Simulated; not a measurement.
# C₃H₂F₆: single points with varied inputs

How do the results and run time of C₃H₂F₆ respond when the settings are drawn wide?

Method: the settings change from run to run; program: unnamed code, Gaussian basis.

### 1 The geometry

An earlier PBE0-D4 in a triple-zeta def2 set relaxation fixed the geometry.

SMILES `FC(F)(F)CC(F)(F)F`, 11 atoms, charge 0, spin multiplicity 1.

Atoms are counted from 1 here; the program's logs count them from 0.

Bond lengths: F1–C2 1.333 Å, C2–F3 1.333 Å, C2–F4 1.340 Å, C2–C5 1.513 Å, C5–C6 1.512 Å, C5–H10 1.090 Å, C5–H11 1.090 Å, C6–F7 1.339 Å, C6–F8 1.333 Å, C6–F9 1.333 Å. Angles: F1–C2–F3 107.8°, F1–C2–F4 107.5°, F1–C2–C5 112.4°, F3–C2–F4 107.5°, F3–C2–C5 112.4°, F4–C2–C5 109.0°, C2–C5–C6 115.9°, C2–C5–H10 108.0°, C2–C5–H11 108.0°, C6–C5–H10 108.0°, C6–C5–H11 108.0°, H10–C5–H11 108.6°, C5–C6–F7 109.0°, C5–C6–F8 112.4°, C5–C6–F9 112.4°, F7–C6–F8 107.5°, F7–C6–F9 107.5°, F8–C6–F9 107.8°.

### 2 BLYP/def2-TZVPP

Set apart from the defaults: D3(BJ) dispersion, high accuracy.

Input file in.yaml:

```yaml
crystal:
  periodic: [false, false, false]
  atoms:
    - {symbol: F, position_ang: [-0.024296, -2.005652, -0.270893]}
    - {symbol: C, position_ang: [0.744602, -0.942558, -0.508752]}
    - {symbol: F, position_ang: [1.744044, -0.956680, 0.373672]}
    - {symbol: F, position_ang: [1.280515, -1.097857, -1.726550]}
    - {symbol: C, position_ang: [-0.036307, 0.352373, -0.475567]}
    - {symbol: C, position_ang: [-0.703774, 0.687212, 0.839736]}
    - {symbol: F, position_ang: [-1.357495, 1.849585, 0.714069]}
    - {symbol: F, position_ang: [-1.593481, -0.235192, 1.207808]}
    - {symbol: F, position_ang: [0.173892, 0.826666, 1.833818]}
    - {symbol: H, position_ang: [-0.809102, 0.299902, -1.242788]}
    - {symbol: H, position_ang: [0.646602, 1.165101, -0.723954]}
basis:
  gaussian: {orbitals: def2-TZVPP}
hamiltonian: {xc: {name: BLYP}, dispersion: d3bj}
accuracy: high
```

On the command line:

```bash
$ dft run in.yaml --threads 2 --pin off --events-out ev --progress --plain --max-ram 32768MiB --backend cuda --devices 0, --max-vram 18GiB
```

What it wrote:

```text
Functional definition: BLYP
  name "BLYP"
  cite "Becke, Phys. Rev. A 38, 3098 (1988) doi:10.1103/PhysRevA.38.3098"
  cite "Lee, Yang & Parr, Phys. Rev. B 37, 785 (1988) doi:10.1103/PhysRevB.37.785"
  parameter beta = 0.0042
  parameter a = 0.04918
  parameter b = 0.132
  parameter c = 0.2533
  parameter d = 0.349
  exchange = b88_x(beta = beta)
  correlation = lyp_c(a = a, b = b, c = c, d = d)
5441 factors; integrals over basis functions are off by at most 4.3e-8 eV
mean field evaluation 1: about -19443.2216 eV, gradient 7.3e1 eV
mean field evaluation 2: about -19434.9543 eV, gradient 1.0e2 eV
mean field evaluation 4: about -19451.4800 eV, gradient 5.4e0 eV
mean field evaluation 8: about -19451.5278 eV, gradient 3.1e-1 eV
mean field evaluation 16: about -19451.5279 eV, gradient 4.2e-5 eV
mean field -19451.52790153 eV, -714.8304656621 hartree, gradient 1.6e-8 eV, S^2 0.000000; 0 other end points of the search recorded, 0 dependent functions left out
reference -19451.52795309 eV, -714.8304675570 hartree; 37, 37 occupied and 270, 270 virtual orbitals, 5441 factors
Total energy: -19451.94968719 eV, -714.8459659993 hartree
```

It took 12 s on 1 × H100 (card shared with other runs) with 2 threads of AMD EPYC 7R13, shared host; peak host memory 1.3 GiB.

### 3 BCCD(T)/def2-SVPD

Set apart from the defaults: multiplicity 3, atoms shaken by 0.08 Å, a grid of angular degree 23, finite nuclei, a point charge of 2.00 e beside it, high accuracy.

Input file in.yaml:

```yaml
crystal:
  periodic: [false, false, false]
  atoms:
    - {symbol: F, position_ang: [0.030530, -1.920101, -0.085386]}
    - {symbol: C, position_ang: [0.735895, -0.922328, -0.474835]}
    - {symbol: F, position_ang: [1.719460, -1.057357, 0.486794]}
    - {symbol: F, position_ang: [1.377929, -1.128946, -1.775843]}
    - {symbol: C, position_ang: [-0.091079, 0.460411, -0.480784]}
    - {symbol: C, position_ang: [-0.867777, 0.823207, 0.986349]}
    - {symbol: F, position_ang: [-1.292570, 1.808627, 0.668842]}
    - {symbol: F, position_ang: [-1.608898, -0.282701, 1.240311]}
    - {symbol: F, position_ang: [0.199242, 0.818514, 1.859860]}
    - {symbol: H, position_ang: [-0.902729, 0.200612, -1.248786]}
    - {symbol: H, position_ang: [0.724998, 1.267619, -0.698730]}
basis:
  gaussian: {orbitals: def2-SVPD, final_grid: {core_spheres: 8, valence_spheres: 7, degree: 23}, nuclear_model: gaussian, point_charges: [{charge: 2.00, position_ang: [4.264, 0.769, 0.963]}]}
magnetization: {spin_polarized: true, initial_magnetization: 2}
hamiltonian: {xc: {name: HF}}
correlation: {method: bccd_t}
accuracy: high
```

The command is unchanged.

What it wrote:

```text
Functional definition: HF
  name "HF"
  cite "Fock, Z. Phys. 61, 126 (1930) doi:10.1007/BF01340294"
  parent pbe
  exchange = exact_x
  correlation = 0
4389 factors; integrals over basis functions are off by at most 3.1e-9 eV
mean field evaluation 1: about -19328.3844 eV, gradient 4.9e1 eV
mean field evaluation 2: about -19328.3900 eV, gradient 4.9e1 eV
mean field evaluation 4: about -19338.5634 eV, gradient 5.0e0 eV
mean field evaluation 8: about -19338.7413 eV, gradient 1.7e-1 eV
mean field evaluation 16: about -19328.3831 eV, gradient 4.9e1 eV
mean field evaluation 32: about -19337.3332 eV, gradient 5.3e-1 eV
mean field evaluation 64: about -19335.7658 eV, gradient 2.6e-2 eV
mean field evaluation 96: about -19337.2596 eV, gradient 1.8e-2 eV
mean field -19338.74274287 eV, -710.6856875298 hartree, gradient 2.0e-8 eV, S^2 2.011328; 3 other end points of the search recorded, 0 dependent functions left out
determinant -19338.74274287 eV, -710.6856875298 hartree, with singles and doubles -19382.02791388 eV, -712.2763882246 hartree
determinant -19337.25967154 eV, -710.6311856636 hartree, with singles and doubles -19380.70975963 eV, -712.2279469496 hartree
determinant -19335.76570764 eV, -710.5762835030 hartree, with singles and doubles -19378.96681723 eV, -712.1638949975 hartree
9 core orbitals not correlated: weight in the atoms' cores, before any rotation towards them, 1.000 or more for the frozen orbitals, at most 0.000 for the correlated occupied ones
reference -19338.74274287 eV, -710.6856875298 hartree; 29, 27 occupied and 176, 178 virtual orbitals, 4389 factors
second order -42.57342046 eV of doubles, -0.00000000 eV of singles
cycle   1  -43.08694464 eV  change    -1.1e0 eV  update   5.6e-2
cycle   2  -43.18672966 eV  change   -1.0e-1 eV  update   1.4e-2
cycle   3  -43.18797813 eV  change   -1.2e-3 eV  update   8.2e-3
cycle   4  -43.17836641 eV  change    9.6e-3 eV  update   4.0e-3
cycle   5  -43.17852470 eV  change   -1.6e-4 eV  update   3.7e-3
cycle   6  -43.18089182 eV  change   -2.4e-3 eV  update   2.8e-3
cycle   7  -43.17850765 eV  change    2.4e-3 eV  update   2.2e-3
cycle   8  -43.17879501 eV  change   -2.9e-4 eV  update   1.2e-3
cycle   9  -43.17842979 eV  change    3.7e-4 eV  update   7.9e-4
cycle  10  -43.17847856 eV  change   -4.9e-5 eV  update   5.1e-4
cycle  11  -43.17856314 eV  change   -8.5e-5 eV  update   2.5e-4
cycle  12  -43.17870562 eV  change   -1.4e-4 eV  update   1.7e-4
cycle  13  -43.17868505 eV  change    2.1e-5 eV  update   7.8e-5
cycle  14  -43.17869273 eV  change   -7.7e-6 eV  update   5.1e-5
cycle  15  -43.17870627 eV  change   -1.4e-5 eV  update   3.0e-5
cycle  16  -43.17870870 eV  change   -2.4e-6 eV  update   1.7e-5
cycle  17  -43.17871334 eV  change   -4.6e-6 eV  update   1.1e-5
cycle  18  -43.17871229 eV  change    1.0e-6 eV  update   5.0e-6
cycle  19  -43.17871072 eV  change    1.6e-6 eV  update   3.2e-6
cycle  20  -43.17870973 eV  change    9.9e-7 eV  update   2.0e-6
cycle  21  -43.17870895 eV  change    7.8e-7 eV  update   1.0e-6
cycle  22  -43.17870903 eV  change   -7.6e-8 eV  update   5.8e-7
cycle  23  -43.17870910 eV  change   -7.3e-8 eV  update   2.3e-7
cycle  24  -43.17874991 eV  change   -4.1e-5 eV  update   7.1e-7
cycle  25  -43.17874781 eV  change    2.1e-6 eV  update   2.7e-7
cycle  26  -43.17874899 eV  change   -1.2e-6 eV  update   1.3e-7
cycle  27  -43.17874944 eV  change   -4.5e-7 eV  update   7.9e-8
cycle  28  -43.17874938 eV  change    6.3e-8 eV  update   5.4e-8
cycle  29  -43.17874929 eV  change    9.4e-8 eV  update   3.2e-8
cycle  30  -43.17874929 eV  change   -1.5e-9 eV  update   2.2e-8
cycle  31  -43.17874932 eV  change   -2.8e-8 eV  update   9.4e-9
cycle  32  -43.17874932 eV  change   -6.7e-9 eV  update   5.4e-9
perturbative correction -1.53826792 eV, -0.0565303033 hartree
Total energy: -19383.45976011 eV, -712.3290076032 hartree
```

It took 81 s on 1 × H100 (card shared with other runs) with 2 threads of AMD EPYC 7R13, shared host; peak host memory 2.3 GiB.

⟨S²⟩ 2.011.

### 4 HF/pcseg-2

This run has density fitting with def2-universal-jkfit, relativity set to none.

Input file in.yaml:

```yaml
crystal:
  periodic: [false, false, false]
  atoms:
    - {symbol: F, position_ang: [-0.024296, -2.005652, -0.270893]}
    - {symbol: C, position_ang: [0.744602, -0.942558, -0.508752]}
    - {symbol: F, position_ang: [1.744044, -0.956680, 0.373672]}
    - {symbol: F, position_ang: [1.280515, -1.097857, -1.726550]}
    - {symbol: C, position_ang: [-0.036307, 0.352373, -0.475567]}
    - {symbol: C, position_ang: [-0.703774, 0.687212, 0.839736]}
    - {symbol: F, position_ang: [-1.357495, 1.849585, 0.714069]}
    - {symbol: F, position_ang: [-1.593481, -0.235192, 1.207808]}
    - {symbol: F, position_ang: [0.173892, 0.826666, 1.833818]}
    - {symbol: H, position_ang: [-0.809102, 0.299902, -1.242788]}
    - {symbol: H, position_ang: [0.646602, 1.165101, -0.723954]}
basis:
  gaussian: {orbitals: pcseg-2, fitting: {mean_field: def2-universal-jkfit}}
hamiltonian: {xc: {name: HF}, pseudopotentials: {relativity: none}}
output: {forces: true}
```

Launched as before.

What it wrote:

```text
Functional definition: HF
  name "HF"
  cite "Fock, Z. Phys. 61, 126 (1930) doi:10.1007/BF01340294"
  parent pbe
  exchange = exact_x
  correlation = 0
723 factors; integrals over basis functions are off by at most 9.8e-1 eV
mean field evaluation 1: about -19360.4338 eV, gradient 5.8e1 eV
mean field evaluation 2: about -19364.9702 eV, gradient 3.4e1 eV
mean field evaluation 4: about -19366.5896 eV, gradient 1.3e0 eV
mean field -19366.59520522 eV, -711.7092466420 hartree, gradient 9.4e-6 eV, S^2 0.000000; 0 other end points of the search recorded, 0 dependent functions left out
the calculation of the forces begins
reference -19366.59520522 eV, -711.7092466420 hartree; 37, 37 occupied and 261, 261 virtual orbitals, 723 factors
Total energy: -19366.59520522 eV, -711.7092466420 hartree
Atom 0 at    -0.024296    -2.005652    -0.270893 Å, force     0.804206     0.950872    -0.246716 eV/Å
Atom 1 at     0.744602    -0.942558    -0.508752 Å, force     0.589941    -0.949157    -0.077913 eV/Å
Atom 2 at     1.744044    -0.956680     0.373672 Å, force    -0.917021    -0.069558    -0.874045 eV/Å
Atom 3 at     1.280515    -1.097857    -1.726550 Å, force    -0.496486     0.100857     1.196042 eV/Å
Atom 4 at    -0.036307     0.352373    -0.475567 Å, force    -0.030174     0.259647    -0.348210 eV/Å
Atom 5 at    -0.703774     0.687212     0.839736 Å, force    -0.513237     0.293304     0.952770 eV/Å
Atom 6 at    -1.357495     1.849585     0.714069 Å, force     0.616275    -1.128917     0.175299 eV/Å
Atom 7 at    -1.593481    -0.235192     1.207808 Å, force     0.816919     0.931841    -0.276277 eV/Å
Atom 8 at     0.173892     0.826666     1.833818 Å, force    -0.904436    -0.101927    -0.885486 eV/Å
Atom 9 at    -0.809102     0.299902    -1.242788 Å, force     0.273621     0.009296     0.283503 eV/Å
Atom 10 at     0.646602     1.165101    -0.723954 Å, force    -0.239609    -0.296257     0.101033 eV/Å
Dipole moment:    -0.032493     0.275350    -0.367621 e Å
```

Run time: 14 s. Hardware: 1 × H100 (card shared with other runs) with 2 threads of AMD EPYC 7R13, shared host; peak host memory 0.81 GiB.

Largest force 1.299 eV/Å, dipole 2.21 D.

### 5 B97M-V/def2-mTZVP

Set apart from the defaults: unrestricted orbitals.

Edit in.yaml of step 4 so:

```diff
@@ -15,4 +15,5 @@
 basis:
-  gaussian: {orbitals: pcseg-2, fitting: {mean_field: def2-universal-jkfit}}
-hamiltonian: {xc: {name: HF}, pseudopotentials: {relativity: none}}
+  gaussian: {orbitals: def2-mTZVP}
+magnetization: {spin_polarized: true, initial_magnetization: 0}
+hamiltonian: {xc: {name: B97M-V}}
 output: {forces: true}
```

On the command line:

```bash
$ dft run in.yaml --threads 2 --pin off --events-out ev --progress --plain --max-ram 32768MiB --backend cpu
```

What it wrote:

```text
Functional definition: B97M-V
  name "B97M-V"
  cite "Mardirossian & Head-Gordon, J. Chem. Phys. 142, 074111 (2015) doi:10.1063/1.4907719"
  cite "Becke, J. Chem. Phys. 107, 8554 (1997) doi:10.1063/1.475007"
  cite "Vydrov & Van Voorhis, J. Chem. Phys. 133, 244103 (2010) doi:10.1063/1.3521275"
  # Of w^i u^j: cxij and so on, Table III.
  parameter cx00 = 1.000
  parameter cx01 = 1.308
  parameter cx02 = 1.901
  parameter cx10 = 0.416
  parameter cx11 = 3.070
  parameter css00 = 1.000
  parameter css02 = -1.855
  parameter css10 = -5.668
  parameter css32 = -20.497
  parameter css42 = -20.364
  parameter cos00 = 1.000
  parameter cos01 = 1.573
  parameter cos03 = -6.298
  parameter cos10 = 2.535
  parameter cos32 = -6.427
  parameter b = 6.0
  parameter c = 0.01
  gx(w, u) = cx00 + cx01*u + cx02*u^2 + (cx10 + cx11*u)*w
  gss(w, u) = css00 + css02*u^2 + css10*w + (css32*w^3 + css42*w^4)*u^2
  gos(w, u) = cos00 + cos01*u + cos03*u^3 + cos10*w + cos32*w^3*u^2
  exchange = spin_sum(e_x_unif_s*gx(b97_w, b97_u_x))
  correlation = spin_sum(e_c_pw_mod_same_spin*gss(b97_w, b97_u_same))
      + integral(e_c_pw_mod_opposite_spin*gos(b97_w_opposite, b97_u_opposite)) + vv10(b, c)
1498 factors; their error is unknown
mean field evaluation 1: about -19442.0095 eV, gradient 4.3e1 eV
mean field evaluation 2: about -19439.3613 eV, gradient 5.2e1 eV
mean field evaluation 4: about -19447.6404 eV, gradient 1.8e0 eV
mean field evaluation 8: about -19447.6714 eV, gradient 3.8e-2 eV
mean field evaluation 16: about -19447.6255 eV, gradient 4.2e-5 eV
mean field -19447.62554410 eV, -714.6870566716 hartree, gradient 4.2e-5 eV, S^2 0.000000; 0 other end points of the search recorded, 0 dependent functions left out
the calculation of the forces begins
reference -19447.62558528 eV, -714.6870581849 hartree; 37, 37 occupied and 140, 140 virtual orbitals, 1498 factors
Total energy: -19447.62558528 eV, -714.6870581849 hartree
Atom 0 at    -0.024296    -2.005652    -0.270893 Å, force    -0.134569    -0.168553     0.057305 eV/Å
Atom 1 at     0.744602    -0.942558    -0.508752 Å, force    -0.223399     0.372936     0.001396 eV/Å
Atom 2 at     1.744044    -0.956680     0.373672 Å, force     0.153999     0.003652     0.162576 eV/Å
Atom 3 at     1.280515    -1.097857    -1.726550 Å, force     0.089225    -0.033793    -0.191396 eV/Å
Atom 4 at    -0.036307     0.352373    -0.475567 Å, force     0.004491    -0.034047     0.044389 eV/Å
Atom 5 at    -0.703774     0.687212     0.839736 Å, force     0.189411    -0.090316    -0.379748 eV/Å
Atom 6 at    -1.357495     1.849585     0.714069 Å, force    -0.107501     0.185461    -0.010967 eV/Å
Atom 7 at    -1.593481    -0.235192     1.207808 Å, force    -0.133821    -0.168630     0.058783 eV/Å
Atom 8 at     0.173892     0.826666     1.833818 Å, force     0.153644     0.004546     0.161434 eV/Å
Atom 9 at    -0.809102     0.299902    -1.242788 Å, force     0.116305     0.031228     0.087851 eV/Å
Atom 10 at     0.646602     1.165101    -0.723954 Å, force    -0.107786    -0.102483     0.008379 eV/Å
Dipole moment:    -0.028084     0.238033    -0.317799 e Å
```

It took 19 s on 2 threads of AMD EPYC 7R13, shared host.

Largest force 0.435 eV/Å, dipole 1.91 D, ⟨S²⟩ 0.000.

### 6 CCSD(T)/ANO-RCC-VTZP

Edit in.yaml of step 5 so:

```diff
@@ -15,5 +15,4 @@
 basis:
-  gaussian: {orbitals: def2-mTZVP}
-magnetization: {spin_polarized: true, initial_magnetization: 0}
-hamiltonian: {xc: {name: B97M-V}}
-output: {forces: true}
+  gaussian: {orbitals: ANO-RCC-VTZP}
+hamiltonian: {xc: {name: HF}}
+correlation: {method: ccsd_t}
```

On the command line:

```bash
$ dft run in.yaml --threads 2 --pin off --events-out ev --progress --plain --max-ram 32768MiB --backend cuda --devices 0, --max-vram 18GiB
```

What it wrote:

```text
Functional definition: HF
  name "HF"
  cite "Fock, Z. Phys. 61, 126 (1930) doi:10.1007/BF01340294"
  parent pbe
  exchange = exact_x
  correlation = 0
1817 factors; integrals over basis functions are off by at most 9.6e-4 eV
mean field evaluation 1: about -19376.9028 eV, gradient 6.0e1 eV
mean field evaluation 2: about -19377.1558 eV, gradient 6.0e1 eV
mean field evaluation 4: about -19383.5181 eV, gradient 4.8e0 eV
mean field evaluation 8: about -19383.6009 eV, gradient 6.5e-2 eV
mean field evaluation 16: about -19381.4874 eV, gradient 3.6e1 eV
mean field -19383.60087285 eV, -712.3341934008 hartree, gradient 8.1e-7 eV, S^2 0.000000; 0 other end points of the search recorded, 0 dependent functions left out
9 core orbitals not correlated: weight in the atoms' cores, before any rotation towards them, 1.000 or more for the frozen orbitals, at most 0.000 for the correlated occupied ones
reference -19383.60087285 eV, -712.3341934008 hartree; 28, 28 occupied and 261, 261 virtual orbitals, 1817 factors
second order -53.86600382 eV of doubles, -0.00000000 eV of singles
cycle   1  -52.98283824 eV  change    8.8e-1 eV  update   1.5e-1
cycle   2  -54.08388737 eV  change    -1.1e0 eV  update   4.1e-2
cycle   3  -54.31334076 eV  change   -2.3e-1 eV  update   1.9e-2
cycle   4  -54.28231399 eV  change    3.1e-2 eV  update   3.8e-3
cycle   5  -54.27702627 eV  change    5.3e-3 eV  update   1.6e-3
cycle   6  -54.27935885 eV  change   -2.3e-3 eV  update   4.9e-4
cycle   7  -54.27931028 eV  change    4.9e-5 eV  update   1.8e-4
cycle   8  -54.27910965 eV  change    2.0e-4 eV  update   5.0e-5
cycle   9  -54.27910973 eV  change   -7.6e-8 eV  update   1.5e-5
perturbative correction -1.80725250 eV, -0.0664153044 hartree
Total energy: -19439.68723508 eV, -714.3953291960 hartree
Relativity: scalar
```

It took 16 s on 1 × H100 (card shared with other runs) with 2 threads of AMD EPYC 7R13, shared host; peak host memory 0.98 GiB.

T1 0.013.

### 7 BCCD(T)/def2-TZVP

Set apart from the defaults: density fitting with cc-pVTZ-jkfit, a point charge of 2.00 e beside it, the search for lower states set to light.

Edit in.yaml of step 6 so:

```diff
@@ -15,4 +15,5 @@
 basis:
-  gaussian: {orbitals: ANO-RCC-VTZP}
+  gaussian: {orbitals: def2-TZVP, fitting: {mean_field: cc-pVTZ-jkfit}, point_charges: [{charge: 2.00, position_ang: [5.968, -0.848, -0.763]}]}
 hamiltonian: {xc: {name: HF}}
-correlation: {method: ccsd_t}
+correlation: {method: bccd_t}
+scf: {lower_state_search: light}
```

Same command.

What it wrote:

```text
Functional definition: HF
  name "HF"
  cite "Fock, Z. Phys. 61, 126 (1930) doi:10.1007/BF01340294"
  parent pbe
  exchange = exact_x
  correlation = 0
771 factors; integrals over basis functions are off by at most 8.3e-1 eV
mean field evaluation 1: about -19361.5531 eV, gradient 5.9e1 eV
mean field evaluation 2: about -19366.0966 eV, gradient 3.5e1 eV
mean field evaluation 4: about -19367.7833 eV, gradient 1.4e0 eV
mean field evaluation 8: about -19361.5535 eV, gradient 5.9e1 eV
mean field -19367.78900246 eV, -711.7531178816 hartree, gradient 7.5e-7 eV, S^2 0.000000; 0 other end points of the search recorded, 0 dependent functions left out
9 core orbitals not correlated: weight in the atoms' cores, before any rotation towards them, 1.000 or more for the frozen orbitals, at most 0.000 for the correlated occupied ones
reference -19367.78900246 eV, -711.7531178816 hartree; 28, 28 occupied and 254, 254 virtual orbitals, 771 factors
second order -53.29724159 eV of doubles, -0.00000000 eV of singles
cycle   1  -52.48308348 eV  change    8.1e-1 eV  update   1.4e-1
cycle   2  -53.46717887 eV  change   -9.8e-1 eV  update   4.6e-2
cycle   3  -53.69603224 eV  change   -2.3e-1 eV  update   2.0e-2
cycle   4  -53.65993492 eV  change    3.6e-2 eV  update   5.1e-3
cycle   5  -53.64959101 eV  change    1.0e-2 eV  update   1.5e-3
cycle   6  -53.64948553 eV  change    1.1e-4 eV  update   5.9e-4
cycle   7  -53.64914447 eV  change    3.4e-4 eV  update   1.7e-4
cycle   8  -53.64895442 eV  change    1.9e-4 eV  update   5.1e-5
cycle   9  -53.64890784 eV  change    4.7e-5 eV  update   1.6e-5
perturbative correction -1.90339252 eV, -0.0699483851 hartree
Total energy: -19423.34130282 eV, -713.7946272651 hartree
```

Run time: 14 s. Hardware: 1 × H100 (card shared with other runs) with 2 threads of AMD EPYC 7R13, shared host; peak host memory 0.82 GiB.

(Continued in part 2 of 2.)
